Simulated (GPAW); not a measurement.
The system is Cd2S.

```xyz
3
Lattice="3.9627 0.0000 0.0000 -1.9813 3.4318 0.0000 0.0000 0.0000 5.8092" Properties=species:S:1:pos:R:3 pbc="T T T"
Cd    0.0000    2.2878    5.4183
Cd    1.9813    1.1439    3.3620
S     0.0000    2.2878    2.1245
```

The cell comes from a database or a generator and needn't be the stable form of this composition.

- Program: GPAW 26.7.0
- Task: relaxation of cell and atoms
- Functional: PBEsol
- Potentials or basis: PAW data sets generated in the run's folder for this functional
- Cutoff: 600 eV
- Basis: pw
- k mesh: 6 × 6 × 4
- Occupations: fermi-dirac, width 0.05 eV
- Spin: no spin polarisation

At the start: pressure -3.3 GPa; volume 26.33 Å³/atom.

Question: Where does the relaxation end?

Answer: Over 15 steps the energy falls by 22.7 meV/atom and the volume is 24.21 Å³/atom (-8.0 %); space group P3m1 (No. 156, to 0.05 Å).

The path:
| step | energy change (eV) | largest force (eV/Å) | pressure (GPa) | volume (Å³) |
| --- | --- | --- | --- | --- |
| 1 | 0.0000 | 0.1250 | -3.33 | 79.00 |
| 2 | -0.0126 | 0.0820 | -3.01 | 78.38 |
| 3 | -0.0585 | 0.2783 | 0.13 | 73.46 |
| 4 | -0.0603 | 0.2254 | -0.18 | 73.78 |
| 5 | -0.0634 | 0.1285 | -0.45 | 73.90 |
| 6 | -0.0665 | 0.0324 | -0.44 | 73.50 |
| 7 | -0.0675 | 0.0491 | -0.19 | 73.00 |
| 8 | -0.0676 | 0.0399 | -0.03 | 72.77 |
| 9 | -0.0677 | 0.0293 | 0.02 | 72.71 |
| 10 | -0.0678 | 0.0090 | 0.08 | 72.63 |
| 11 | -0.0679 | 0.0131 | 0.08 | 72.60 |
| 12 | -0.0679 | 0.0265 | 0.04 | 72.61 |
| 13 | -0.0680 | 0.0287 | -0.01 | 72.64 |
| 14 | -0.0680 | 0.0205 | -0.04 | 72.66 |
| 15 | -0.0680 | 0.0081 | -0.03 | 72.64 |

Final structure:
```cif
data_structure
_symmetry_space_group_name_H-M 'P 1'
_symmetry_Int_Tables_number 1
_cell_length_a 3.8423
_cell_length_b 3.8423
_cell_length_c 5.6815
_cell_angle_alpha 90.000
_cell_angle_beta 90.000
_cell_angle_gamma 120.000
_cell_volume 72.64
loop_
_atom_site_label
_atom_site_type_symbol
_atom_site_fract_x
_atom_site_fract_y
_atom_site_fract_z
_atom_site_occupancy
Cd1 Cd 0.33333 0.66667 0.93045 1
Cd2 Cd 0.66667 0.33333 0.58317 1
S1 S 0.33333 0.66667 0.36353 1
```

Caveat: the real-space grid changes only in steps as the cell moves.

Run time: the PBEsol cell relaxation behind this (3 atoms in its input) took 2.7 min on one thread of AMD EPYC 9R45 (Zen 5). The host was shared, so the time is rough.
